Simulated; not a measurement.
# MgSe: the cost of one run

Computed with an electronic-structure code (DFT LDA, scalar-relativistic, plane waves, PAW, unless a step's input says otherwise).

15 further runs of the same task are left out: 15 set aside as unsound or not needed.

### Step 1. The structure to begin with

Symmetry: P6_3mc, No. 186, hexagonal system. The conventional cell has a = 4.171 Å, b = 4.171 Å, c = 6.717 Å, α = 90.00°, β = 90.00°, γ = 120.00°. Mg (site symmetry 3m) is surrounded by 4 Se at 2.54 to 2.55 Å. Around Se (site symmetry 3m) lie 4 Mg at 2.54 to 2.55 Å.

Coordinates:

```xyz
4
Lattice="4.1709 0.0000 0.0000 -2.0854 3.6121 0.0000 0.0000 0.0000 6.7175" Properties=species:S:1:pos:R:3 pbc="T T T"
Mg    2.0854    1.2040    3.3445
Mg    0.0000    2.4081    6.7032
Se    2.0854    1.2040    5.8920
Se    0.0000    2.4081    2.5333
```

It goes back to an entry of the Materials Project, which need not be the stable form.

It is the result of an earlier relaxation at this level (volume 25.30 Å³/atom; gap on the mesh: 2.55 eV).

### Step 2. The scan

Atoms count from 1 in the order of the input.

The energy is mapped over a free internal coordinate and the cell.

First coordinate, shift of Mg1 along [0 0 1], its symmetry partners moved as symmetry demands (measured in the relaxed cell): 7 values from −0.305 Å. Second coordinate, c/a of the conventional cell at fixed volume: 7 values from 1.482 to 1.739.

Nothing else is relaxed (all other coordinates fixed). Energies count from the relaxed crystal. Points are written as (first, second).

### Step 3. The run at (−0.102 Å, 1.482)

File input.yaml:

```yaml
crystal:
  lattice:
    - [4.288452108, 0.0, 0.0]
    - [-2.144226054, 3.7139084684, 0.0]
    - [0.0, 0.0, 6.3541994884]
  atoms:
    - { symbol: Mg, position: [0.6666666667, 0.3333333333, 0.4827407323] }
    - { symbol: Mg, position: [0.3333333333, 0.6666666667, 0.9827407323] }
    - { symbol: Se, position: [0.6666666667, 0.3333333333, 0.8771196289] }
    - { symbol: Se, position: [0.3333333333, 0.6666666667, 0.3771196289] }
basis:
  ecutwfc: 520.0
kpoints:
  mp_grid: { grid: [6, 6, 4] }
hamiltonian:
  xc: lda
scf:
  occupations: { method: gaussian, width: 0.05 }
output:
  forces: true
  stress: true
  eigenvalues: true
```

Started as:

```bash
dft run input.yaml --threads 1 --pin off --max-ram 2048MiB --backend cpu --events-out ev --progress --plain --runs-dir out
```

**Question.** How long does this run take on 1 thread of Intel Xeon Platinum 8259CL at 2.50GHz (Skylake/Cascade Lake), shared host, and how much memory does it need?

About 5.9 s, with a peak of 0.41 GiB.
